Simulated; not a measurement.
# CH₄Ga₂: one molecule under many settings

Aim: run CH₄Ga₂ under a spread of inputs, and see what each costs and gives.

The runs use an electronic-structure code, Gaussian basis; the settings change from run to run.

### Step 1. The molecule

The structure was relaxed beforehand with PBE0-D4 in a triple-zeta def2 set.

7 atoms, charge 0, spin multiplicity 1.

Atoms are counted from 1 here; the program's logs count them from 0.

Bond lengths: C1–Ga2 2.080 Å, C1–Ga3 1.943 Å, C1–H4 1.090 Å, C1–H5 1.109 Å, Ga2–Ga3 2.384 Å, Ga2–H6 1.574 Å, Ga3–H7 1.560 Å. Angles: Ga2–C1–Ga3 72.6°, Ga2–C1–H4 141.0°, Ga2–C1–H5 85.4°, Ga3–C1–H4 129.6°, Ga3–C1–H5 111.5°, H4–C1–H5 108.1°, C1–Ga2–Ga3 51.0°, C1–Ga2–H6 126.2°, Ga3–Ga2–H6 176.0°, C1–Ga3–Ga2 56.4°, C1–Ga3–H7 138.5°, Ga2–Ga3–H7 149.7°.

### Step 2. B3LYP5/cc-pVTZ-DK

Options: multiplicity 3, restricted open-shell orbitals, high accuracy.

in.yaml reads:

```yaml
crystal:
  periodic: [false, false, false]
  atoms:
    - {symbol: C, position_ang: [-0.547072, -0.178495, -0.599455]}
    - {symbol: Ga, position_ang: [0.289704, 1.151343, 0.762914]}
    - {symbol: Ga, position_ang: [0.873764, -1.119445, 0.333302]}
    - {symbol: H, position_ang: [-0.852647, -0.240448, -1.644076]}
    - {symbol: H, position_ang: [-1.461779, -0.103847, 0.023969]}
    - {symbol: H, position_ang: [-0.201217, 2.618781, 1.052463]}
    - {symbol: H, position_ang: [1.960548, -2.195889, 0.025284]}
basis:
  gaussian: {orbitals: cc-pVTZ-DK}
magnetization: {spin_polarized: false, initial_magnetization: 2}
hamiltonian: {xc: {name: B3LYP5}}
accuracy: high
```

Launch:

```bash
$ dft run in.yaml --threads 2 --pin off --events-out ev --progress --plain --max-ram 4352MiB
```

The program printed:

```text
Functional definition: B3LYP5
  name "B3LYP5"
  cite "Stephens, Devlin, Chabalowski & Frisch, J. Phys. Chem. 98, 11623 (1994) doi:10.1021/j100096a001"
  cite "Becke, Phys. Rev. A 38, 3098 (1988) doi:10.1103/PhysRevA.38.3098"
  cite "Lee, Yang & Parr, Phys. Rev. B 37, 785 (1988) doi:10.1103/PhysRevB.37.785"
  cite "Vosko, Wilk & Nusair, Can. J. Phys. 58, 1200 (1980) doi:10.1139/p80-159"
  parameter a0 = 0.2
  parameter ax = 0.72
  parameter ac = 0.81
  exchange = (1 - a0 - ax)*slater_x + ax*b88_x + a0*exact_x
  correlation = (1 - ac)*vwn5_c + ac*lyp_c
2879 factors; integrals over basis functions are off by at most 4.2e-9 eV
mean field evaluation 1: about -106874.7571 eV, gradient 6.8e1 eV
mean field evaluation 2: about -106874.8132 eV, gradient 6.8e1 eV
mean field evaluation 4: about -106882.9851 eV, gradient 2.6e1 eV
mean field evaluation 8: about -106885.9022 eV, gradient 1.2e0 eV
mean field evaluation 16: about -106885.9158 eV, gradient 1.6e-3 eV
mean field evaluation 32: about -106885.9158 eV, gradient 3.5e-8 eV
mean field evaluation 64: about -106871.8060 eV, gradient 4.1e1 eV
mean field -106885.91575934 eV, -3927.9849542800 hartree, gradient 3.5e-8 eV, S^2 2.000000; 5 other end points of the search recorded, 0 dependent functions left out
reference -106885.91579772 eV, -3927.9849556903 hartree; 37, 35 occupied and 135, 137 virtual orbitals, 2879 factors
Total energy: -106885.91579772 eV, -3927.9849556903 hartree
Relativity: scalar
```

Run time: 33 s. Hardware: 2 threads of Arm Neoverse V2, shared host; peak memory 1 GiB.

### Step 3. wB97X/def2-mTZVP

This run has charge -1, multiplicity 2, restricted open-shell orbitals, density fitting with def2-universal-jkfit, the search for lower states set to light.

in.yaml: that of step 2 with these lines changed.

```diff
@@ -11,5 +11,7 @@
 basis:
-  gaussian: {orbitals: cc-pVTZ-DK}
-magnetization: {spin_polarized: false, initial_magnetization: 2}
-hamiltonian: {xc: {name: B3LYP5}}
-accuracy: high
+  gaussian: {orbitals: def2-mTZVP, fitting: {mean_field: def2-universal-jkfit}}
+total_charge: -1
+magnetization: {spin_polarized: false, initial_magnetization: 1}
+hamiltonian: {xc: {name: wB97X}}
+scf: {lower_state_search: light}
+output: {forces: true}
```

The command is unchanged.

The program printed:

```text
Functional definition: wB97X
  name "wB97X"
  cite "Chai & Head-Gordon, J. Chem. Phys. 128, 084106 (2008) doi:10.1063/1.2834918"
  cite "Becke, J. Chem. Phys. 107, 8554 (1997) doi:10.1063/1.475007"
  parameter omega = 0.3/bohr
  parameter cx = 0.157706
  parameter cx1 = 0.726479
  parameter cx2 = 1.04760
  parameter cx3 = -5.70635
  parameter cx4 = 13.2794
  parameter css1 = -4.33879
  parameter css2 = 18.2308
  parameter css3 = -31.7430
  parameter css4 = 17.2901
  parameter cos1 = 2.37031
  parameter cos2 = -11.3995
  parameter cos3 = 6.58405
  parameter cos4 = -3.78132
  # The coefficients of nought are those of the uniform gas.
  exchange = spin_sum(e_x_unif_sr(omega)*poly(b97_u_x, 1 - cx, cx1, cx2, cx3, cx4)) + cx*exact_x_sr(omega)
      + exact_x_lr(omega)
  correlation = spin_sum(e_c_pw_same_spin*poly(b97_u_same, 1, css1, css2, css3, css4))
      + integral(e_c_pw_opposite_spin*poly(b97_u_opposite, 1, cos1, cos2, cos3, cos4))
679 factors; integrals over basis functions are off by at most 6.3e-1 eV
679 factors; integrals over basis functions are off by at most 1.0e-6 eV
mean field evaluation 1: about -105856.3013 eV, gradient 3.9e1 eV
mean field evaluation 2: about -105856.3016 eV, gradient 3.9e1 eV
mean field evaluation 4: about -105858.6147 eV, gradient 2.4e0 eV
mean field evaluation 8: about -105858.6615 eV, gradient 1.9e-1 eV
mean field evaluation 16: about -105858.6624 eV, gradient 1.8e-3 eV
mean field evaluation 32: about -105858.4975 eV, gradient 1.8e0 eV
mean field -105858.66239735 eV, -3890.2340895239 hartree, gradient 2.6e-5 eV, S^2 0.750000; 2 other end points of the search recorded, 0 dependent functions left out
the calculation of the forces begins
reference -105858.66237166 eV, -3890.2340885799 hartree; 37, 36 occupied and 66, 67 virtual orbitals, 679 factors
Total energy: -105858.66237166 eV, -3890.2340885799 hartree
Atom 0 at    -0.547072    -0.178495    -0.599455 Å, force    -1.295863     0.240498     0.014416 eV/Å
Atom 1 at     0.289704     1.151343     0.762914 Å, force     1.343211    -0.491029    -0.271874 eV/Å
Atom 2 at     0.873764    -1.119445     0.333302 Å, force    -0.137537     0.540399     1.031923 eV/Å
Atom 3 at    -0.852647    -0.240448    -1.644076 Å, force     0.141450     0.367531    -0.211597 eV/Å
Atom 4 at    -1.461779    -0.103847     0.023969 Å, force    -0.009688    -0.741714    -0.442869 eV/Å
Atom 5 at    -0.201217     2.618781     1.052463 Å, force    -0.282512     0.233449     0.081341 eV/Å
Atom 6 at     1.960548    -2.195889     0.025284 Å, force     0.240940    -0.149134    -0.201340 eV/Å
Dipole moment:    -0.141876    -0.075820    -0.104574 e Å
```

Run time: 11 s. Hardware: 2 threads of Arm Neoverse V2, shared host; peak memory 0.49 GiB.

Largest force 1.456 eV/Å.

### Step 4. HF/def2-TZVP

Options: multiplicity 3, high accuracy, the search for lower states set to light.

in.yaml: that of step 3 with these lines changed.

```diff
@@ -11,7 +11,6 @@
 basis:
-  gaussian: {orbitals: def2-mTZVP, fitting: {mean_field: def2-universal-jkfit}}
-total_charge: -1
-magnetization: {spin_polarized: false, initial_magnetization: 1}
-hamiltonian: {xc: {name: wB97X}}
+  gaussian: {orbitals: def2-TZVP}
+magnetization: {spin_polarized: true, initial_magnetization: 2}
+hamiltonian: {xc: {name: HF}}
+accuracy: high
 scf: {lower_state_search: light}
-output: {forces: true}
```

The command is unchanged.

The program printed:

```text
Functional definition: HF
  name "HF"
  cite "Fock, Z. Phys. 61, 126 (1930) doi:10.1007/BF01340294"
  parent pbe
  exchange = exact_x
  correlation = 0
2551 factors; integrals over basis functions are off by at most 4.4e-9 eV
mean field evaluation 1: about -105754.8869 eV, gradient 2.5e1 eV
mean field evaluation 2: about -105754.8950 eV, gradient 2.5e1 eV
mean field evaluation 4: about -105758.7998 eV, gradient 3.1e0 eV
mean field evaluation 8: about -105758.9734 eV, gradient 1.6e-1 eV
mean field evaluation 16: about -105758.9753 eV, gradient 1.9e-8 eV
mean field evaluation 32: about -105757.5079 eV, gradient 5.7e0 eV
mean field evaluation 64: about -105758.4026 eV, gradient 1.9e0 eV
mean field evaluation 96: about -105758.1573 eV, gradient 7.1e-1 eV
mean field evaluation 128: about -105758.9346 eV, gradient 1.3e0 eV
mean field -105758.97533119 eV, -3886.5706574131 hartree, gradient 2.0e-8 eV, S^2 2.017245; 0 other end points of the search recorded, 0 dependent functions left out
reference -105758.97533119 eV, -3886.5706574131 hartree; 37, 35 occupied and 114, 116 virtual orbitals, 2551 factors
Total energy: -105758.97533119 eV, -3886.5706574131 hartree
```

Run time: 15 s. Hardware: 2 threads of Arm Neoverse V2, shared host; peak memory 0.8 GiB.

⟨S²⟩ 2.017.

### Step 5. PBE0-DH/aug-pcseg-2

Set apart from the defaults: atoms shaken by 0.15 Å, high accuracy.

in.yaml reads:

```yaml
crystal:
  periodic: [false, false, false]
  atoms:
    - {symbol: C, position_ang: [-0.499443, -0.214978, -0.603746]}
    - {symbol: Ga, position_ang: [-0.097322, 0.947365, 0.834637]}
    - {symbol: Ga, position_ang: [0.634852, -0.909486, 0.251273]}
    - {symbol: H, position_ang: [-1.048187, -0.351720, -1.557219]}
    - {symbol: H, position_ang: [-1.653187, 0.007095, 0.175438]}
    - {symbol: H, position_ang: [0.042820, 2.674573, 1.120218]}
    - {symbol: H, position_ang: [1.908824, -2.299844, 0.215226]}
basis:
  gaussian: {orbitals: aug-pcseg-2}
hamiltonian: {xc: {name: PBE0-DH}}
accuracy: high
output: {forces: true}
```

Launched as before.

The program printed:

```text
Functional definition: PBE0-DH
  name "PBE0-DH"
  cite "Brémond & Adamo, J. Chem. Phys. 135, 024106 (2011) doi:10.1063/1.3604569"
  cite "Perdew, Burke & Ernzerhof, Phys. Rev. Lett. 77, 3865 (1996) doi:10.1103/PhysRevLett.77.3865"
  parameter a = 1/2
  parameter c = 1/8
  exchange = (1 - a)*pbe_x + a*exact_x
  correlation = (1 - c)*pbe_c + c*(mp2_os + mp2_ss)
3684 factors; integrals over basis functions are off by at most 4.4e-9 eV
mean field evaluation 1: about -105821.8349 eV, gradient 5.9e1 eV
mean field evaluation 2: about -105821.9373 eV, gradient 5.9e1 eV
mean field evaluation 4: about -105829.6932 eV, gradient 7.2e0 eV
mean field evaluation 8: about -105829.8505 eV, gradient 5.8e-1 eV
mean field evaluation 16: about -105829.8518 eV, gradient 4.7e-4 eV
mean field -105829.85177391 eV, -3889.1753186413 hartree, gradient 5.6e-8 eV, S^2 0.000000; 0 other end points of the search recorded, 0 dependent functions left out
19 core orbitals not correlated: weight in the atoms' cores, before any rotation towards them, 1.000 or more for the frozen orbitals, at most 0.000 for the correlated occupied ones
reference -105829.85177794 eV, -3889.1753187892 hartree; 17, 17 occupied and 220, 220 virtual orbitals, 3684 factors
second order -18.00941720 eV of doubles, -0.00000000 eV of singles
the calculation of the forces begins
Total energy: -105832.10295509 eV, -3889.2580480236 hartree
Atom 0 at    -0.499443    -0.214978    -0.603746 Å, force   -13.470775     4.427568    -7.806285 eV/Å
Atom 1 at    -0.097322     0.947365     0.834637 Å, force     0.363469     7.082439     3.183270 eV/Å
Atom 2 at     0.634852    -0.909486     0.251273 Å, force    12.183466   -11.589331     6.525303 eV/Å
Atom 3 at    -1.048187    -0.351720    -1.557219 Å, force     0.598648     0.430794     0.352373 eV/Å
Atom 4 at    -1.653187     0.007095     0.175438 Å, force     2.791310    -0.566446    -1.709281 eV/Å
Atom 5 at     0.042820     2.674573     1.120218 Å, force    -0.728265    -1.811717    -0.384957 eV/Å
Atom 6 at     1.908824    -2.299844     0.215226 Å, force    -1.737852     2.026693    -0.160423 eV/Å
Dipole moment:    -0.410959     0.054000    -0.136656 e Å
```

Run time: 1.7 min. Hardware: 2 threads of Arm Neoverse V2, shared host; peak memory 1.9 GiB.

Largest force 18.037 eV/Å, dipole 2.10 D.

### Step 6. r2SCAN0/cc-pVDZ

This run has atoms shaken by 0.15 Å, high accuracy.

in.yaml reads:

```yaml
crystal:
  periodic: [false, false, false]
  atoms:
    - {symbol: C, position_ang: [-0.488323, -0.198756, -0.476639]}
    - {symbol: Ga, position_ang: [0.338148, 1.459665, 0.453148]}
    - {symbol: Ga, position_ang: [0.855509, -1.258056, 0.322899]}
    - {symbol: H, position_ang: [-0.731703, -0.074394, -1.614682]}
    - {symbol: H, position_ang: [-1.526483, -0.037270, 0.031158]}
    - {symbol: H, position_ang: [-0.222260, 2.905875, 0.994853]}
    - {symbol: H, position_ang: [1.993107, -2.200211, -0.094779]}
basis:
  gaussian: {orbitals: cc-pVDZ}
hamiltonian: {xc: {name: r2SCAN0}}
accuracy: high
output: {forces: true}
```

Launched as before.

The program printed:

```text
Functional definition: r2SCAN0
  name "r2SCAN0"
  cite "Bursch, Neugebauer, Ehlert & Grimme, J. Chem. Phys. 156, 134105 (2022) doi:10.1063/5.0086040"
  cite "Furness, Kaplan, Ning, Perdew & Sun, J. Phys. Chem. Lett. 11, 8208 (2020) doi:10.1021/acs.jpclett.0c02405"
  cite "Furness, Kaplan, Ning, Perdew & Sun, J. Phys. Chem. Lett. 11, 9248 (2020) doi:10.1021/acs.jpclett.0c03077"
  parent r2scan
  parameter a = 0.25
  parameter k0 = 0.174
  parameter k1 = 0.065
  parameter a1 = 4.9479
  exchange = (1 - a)*r2scan_x(k0 = k0, k1 = k1, a1 = a1) + a*exact_x
  correlation = r2scan_c
1988 factors; integrals over basis functions are off by at most 4.6e-9 eV
mean field evaluation 1: about -105844.1612 eV, gradient 4.8e1 eV
mean field evaluation 2: about -105833.4310 eV, gradient 6.9e1 eV
mean field evaluation 4: about -105850.1254 eV, gradient 6.3e0 eV
mean field evaluation 8: about -105850.3855 eV, gradient 4.0e-1 eV
mean field evaluation 16: about -105850.3862 eV, gradient 2.9e-4 eV
mean field -105850.38615311 eV, -3889.9299431582 hartree, gradient 1.2e-8 eV, S^2 0.000000; 0 other end points of the search recorded, 0 dependent functions left out
the calculation of the forces begins
reference -105850.38615382 eV, -3889.9299431843 hartree; 36, 36 occupied and 52, 52 virtual orbitals, 1988 factors
Total energy: -105850.38615382 eV, -3889.9299431843 hartree
Atom 0 at    -0.488323    -0.198756    -0.476639 Å, force    -2.888614     2.111361    -2.482522 eV/Å
Atom 1 at     0.338148     1.459665     0.453148 Å, force     0.352376    -1.236519     1.277451 eV/Å
Atom 2 at     0.855509    -1.258056     0.322899 Å, force     0.643347     1.429107     0.997235 eV/Å
Atom 3 at    -0.731703    -0.074394    -1.614682 Å, force     0.175138    -0.852775     1.609460 eV/Å
Atom 4 at    -1.526483    -0.037270     0.031158 Å, force     1.503449    -0.399996    -0.455822 eV/Å
Atom 5 at    -0.222260     2.905875     0.994853 Å, force     0.108304    -0.622303    -0.666046 eV/Å
Atom 6 at     1.993107    -2.200211    -0.094779 Å, force     0.106000    -0.428875    -0.279757 eV/Å
Dipole moment:    -0.204112    -0.038013    -0.276527 e Å
```

It took 13 s on 2 threads of Arm Neoverse V2, shared host.

Largest force 4.355 eV/Å, dipole 1.66 D.

### Step 7. B97M-V/ANO-RCC-VTZP

This run has atoms shaken by 0.03 Å, the search for lower states set to off.

in.yaml reads:

```yaml
crystal:
  periodic: [false, false, false]
  atoms:
    - {symbol: C, position_ang: [-0.502686, -0.181195, -0.616851]}
    - {symbol: Ga, position_ang: [0.302830, 1.170635, 0.797745]}
    - {symbol: Ga, position_ang: [0.822466, -1.084205, 0.300757]}
    - {symbol: H, position_ang: [-0.858098, -0.249183, -1.669073]}
    - {symbol: H, position_ang: [-1.493471, -0.053827, 0.006506]}
    - {symbol: H, position_ang: [-0.195480, 2.618260, 1.075062]}
    - {symbol: H, position_ang: [1.971396, -2.212237, 0.028595]}
basis:
  gaussian: {orbitals: ANO-RCC-VTZP}
hamiltonian: {xc: {name: B97M-V}}
scf: {lower_state_search: off}
output: {forces: true}
```

The command is unchanged.

The program printed:

```text
Functional definition: B97M-V
  name "B97M-V"
  cite "Mardirossian & Head-Gordon, J. Chem. Phys. 142, 074111 (2015) doi:10.1063/1.4907719"
  cite "Becke, J. Chem. Phys. 107, 8554 (1997) doi:10.1063/1.475007"
  cite "Vydrov & Van Voorhis, J. Chem. Phys. 133, 244103 (2010) doi:10.1063/1.3521275"
  # Of w^i u^j: cxij and so on, Table III.
  parameter cx00 = 1.000
  parameter cx01 = 1.308
  parameter cx02 = 1.901
  parameter cx10 = 0.416
  parameter cx11 = 3.070
  parameter css00 = 1.000
  parameter css02 = -1.855
  parameter css10 = -5.668
  parameter css32 = -20.497
  parameter css42 = -20.364
  parameter cos00 = 1.000
  parameter cos01 = 1.573
  parameter cos03 = -6.298
  parameter cos10 = 2.535
  parameter cos32 = -6.427
  parameter b = 6.0
  parameter c = 0.01
  gx(w, u) = cx00 + cx01*u + cx02*u^2 + (cx10 + cx11*u)*w
  gss(w, u) = css00 + css02*u^2 + css10*w + (css32*w^3 + css42*w^4)*u^2
  gos(w, u) = cos00 + cos01*u + cos03*u^3 + cos10*w + cos32*w^3*u^2
  exchange = spin_sum(e_x_unif_s*gx(b97_w, b97_u_x))
  correlation = spin_sum(e_c_pw_mod_same_spin*gss(b97_w, b97_u_same))
      + integral(e_c_pw_mod_opposite_spin*gos(b97_w_opposite, b97_u_opposite)) + vv10(b, c)
these checks for a lower state are left out or cut short: stability, starts, cluster_reference, orbital_swaps, neighbouring_geometries, increment
1327 factors; their error is unknown
mean field evaluation 1: about -106856.0155 eV, gradient 7.1e1 eV
mean field evaluation 2: about -106807.3995 eV, gradient 1.3e2 eV
mean field evaluation 4: about -106867.3633 eV, gradient 1.1e1 eV
mean field evaluation 8: about -106867.5653 eV, gradient 1.1e-1 eV
mean field evaluation 16: about -106867.5471 eV, gradient 8.1e-4 eV
mean field -106867.54706648 eV, -3927.3099172679 hartree, gradient 3.8e-6 eV, S^2 0.000000; 0 other end points of the search recorded, 0 dependent functions left out
the calculation of the forces begins
reference -106867.54716716 eV, -3927.3099209681 hartree; 36, 36 occupied and 136, 136 virtual orbitals, 1327 factors
Total energy: -106867.54716716 eV, -3927.3099209681 hartree
Relativity: scalar
Atom 0 at    -0.502686    -0.181195    -0.616851 Å, force    -2.776771     0.957173    -0.624034 eV/Å
Atom 1 at     0.302830     1.170635     0.797745 Å, force     0.011310    -0.126631     0.048093 eV/Å
Atom 2 at     0.822466    -1.084205     0.300757 Å, force     1.609405    -1.533381     0.572482 eV/Å
Atom 3 at    -0.858098    -0.249183    -1.669073 Å, force     0.311361     0.003908     0.676500 eV/Å
Atom 4 at    -1.493471    -0.053827     0.006506 Å, force     1.561545    -0.129622    -0.741591 eV/Å
Atom 5 at    -0.195480     2.618260     1.075062 Å, force    -0.085686     0.120558    -0.057659 eV/Å
Atom 6 at     1.971396    -2.212237     0.028595 Å, force    -0.631164     0.707995     0.126209 eV/Å
Dipole moment:    -0.056106     0.049527    -0.003967 e Å
Checks for a lower state left out: stability, starts, cluster_reference, orbital_swaps, neighbouring_geometries, increment
```

Run time: 14 s. Hardware: 2 threads of Arm Neoverse V2, shared host.

Largest force 3.003 eV/Å, dipole 0.36 D.

### Step 8. HSE06/pcseg-2

Set apart from the defaults: charge +1, multiplicity 2, D3(BJ) dispersion.

in.yaml reads:

```yaml
crystal:
  periodic: [false, false, false]
  atoms:
    - {symbol: C, position_ang: [-0.547072, -0.178495, -0.599455]}
    - {symbol: Ga, position_ang: [0.289704, 1.151343, 0.762914]}
    - {symbol: Ga, position_ang: [0.873764, -1.119445, 0.333302]}
    - {symbol: H, position_ang: [-0.852647, -0.240448, -1.644076]}
    - {symbol: H, position_ang: [-1.461779, -0.103847, 0.023969]}
    - {symbol: H, position_ang: [-0.201217, 2.618781, 1.052463]}
    - {symbol: H, position_ang: [1.960548, -2.195889, 0.025284]}
basis:
  gaussian: {orbitals: pcseg-2}
total_charge: 1
magnetization: {spin_polarized: true, initial_magnetization: 1}
hamiltonian: {xc: {name: HSE06}, dispersion: d3bj}
```

The command is unchanged.

The program printed:

```text
Functional definition: HSE06
  name "HSE06"
  cite "Heyd, Scuseria & Ernzerhof, J. Chem. Phys. 118, 8207 (2003) doi:10.1063/1.1564060"
  cite "Krukau, Vydrov, Izmaylov & Scuseria, J. Chem. Phys. 125, 224106 (2006) doi:10.1063/1.2404663"
  cite "Heyd & Scuseria, J. Chem. Phys. 120, 7274 (2004) doi:10.1063/1.1668634"
  cite "Ernzerhof & Perdew, J. Chem. Phys. 109, 3313 (1998) doi:10.1063/1.476928"
  cite "Perdew, Burke & Ernzerhof, Phys. Rev. Lett. 77, 3865 (1996) doi:10.1103/PhysRevLett.77.3865"
  parent pbe
  parameter a = 0.25
  parameter omega = 0.11/bohr
  # The whole range is PBE's own exchange, as in plane waves. The composition of these papers is wPBEh.
  exchange = pbe_x - a*pbe_x_sr(omega) + a*exact_x_sr(omega)
  correlation = pbe_c
1176 factors; their error is unknown
79 factors; integrals over basis functions are off by at most 7.5e-7 eV
mean field evaluation 1: about -105813.9883 eV, gradient 6.6e1 eV
mean field evaluation 2: about -105712.8352 eV, gradient 1.1e2 eV
mean field evaluation 4: about -105834.8313 eV, gradient 6.9e0 eV
mean field evaluation 8: about -105835.1225 eV, gradient 1.4e-1 eV
mean field evaluation 16: about -105835.6837 eV, gradient 3.0e-3 eV
mean field evaluation 32: about -105835.4535 eV, gradient 1.2e0 eV
mean field -105835.68370665 eV, -3889.3896382165 hartree, gradient 5.1e-5 eV, S^2 0.754707; 2 other end points of the search recorded, 0 dependent functions left out
reference -105835.68376457 eV, -3889.3896403451 hartree; 36, 35 occupied and 136, 137 virtual orbitals, 1176 factors
Total energy: -105835.77548945 eV, -3889.3930111722 hartree
```

Wall time 9.5 s (2 threads of Arm Neoverse V2, shared host); peak memory 0.63 GiB.

⟨S²⟩ 0.755.

[end of part 1 of 2]
